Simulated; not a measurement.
# The series with 82 electrons, Pb to Ts³⁵⁺

An exercise on one series of results from a longer session: the logs are not shown, and one member is left open.

The numbers are computed with a radial shooting solver on a logarithmic mesh, Libxc functionals (non-relativistic Kohn-Sham, PBEsol, spin-polarised, spherical densities, point nucleus; open shells are filled with parallel spins first), except any that are marked as measured or tabulated.

**The system**

| Property | Result |
| --- | --- |
| electrons | 82 |
| ions | Pb, Fr⁵⁺, U¹⁰⁺, Bk¹⁵⁺, No²⁰⁺, Bh²⁵⁺, Cn³⁰⁺, Ts³⁵⁺ |
| configuration | [Hg] 6p2 |

Outer shells as boxes (Hund's rule):

[Hg] 6p2
```
[Hg] core
6p [↑ ][↑ ][  ]
```

The first run:

The run's settings:

```text
Z 82
configuration [Hg] 6p2
relativity non-relativistic
functional pbe_sol,pbe_sol
spin polarised
nucleus point
```

Among the steps run: Pb; Fr⁵⁺; U¹⁰⁺; Bk¹⁵⁺; No²⁰⁺; Bh²⁵⁺; Cn³⁰⁺; Ts³⁵⁺.

One of the session's tables, all rows but one given; the rest of the session is left out.

| ion | E (hartree) | ε(5d down) (eV) | ε(6s up) (eV) | ε(6s down) (eV) | ε(6p up) (eV) |
| --- | --- | --- | --- | --- | --- |
| Pb | -19523.1776 | -24.223 | -9.920 | -8.782 | -4.143 |
| Fr⁵⁺ | -22469.3193 | -115.44 | -70.159 | -68.144 | -58.075 |
| U¹⁰⁺ | -25639.5878 | -244.45 | -157.27 | -154.67 | -139.52 |
| Bk¹⁵⁺ | -29032.7655 | -405.48 | -267.02 | -263.92 | -243.83 |
| No²⁰⁺ | ? | ? | ? | ? | ? |
| Bh²⁵⁺ | -36485.6027 | -817.01 | -549.46 | -545.46 | -515.64 |
| Cn³⁰⁺ | -40544.6272 | -1066.0 | -720.99 | -716.56 | -681.91 |
| Ts³⁵⁺ | -44825.1251 | -1343.3 | -912.30 | -907.45 | -867.98 |

Q: Estimate the row for No²⁰⁺ from the others.

**Answer.** E (hartree): -32648.2307; ε(5d down) (eV): -596.65; ε(6s up) (eV): -397.99; ε(6s down) (eV): -394.43; ε(6p up) (eV): -369.47. In the column «E (hartree)» it lies between Bh²⁵⁺ (-36485.6027) and Bk¹⁵⁺ (-29032.7655).

**Reading.** From Pb to Ts³⁵⁺ the 6p up level deepens by a factor 210 and shrinks by a factor 4.02. The order of these tabulated levels, which need not hold every outer shell, does not change along the series. The configuration is held, so it need not be the ground state of every ion.

Run times: 8 timed runs behind this took 0.15 to 0.17 s of wall time each (median 0.17 s), on one thread (processor not recorded).
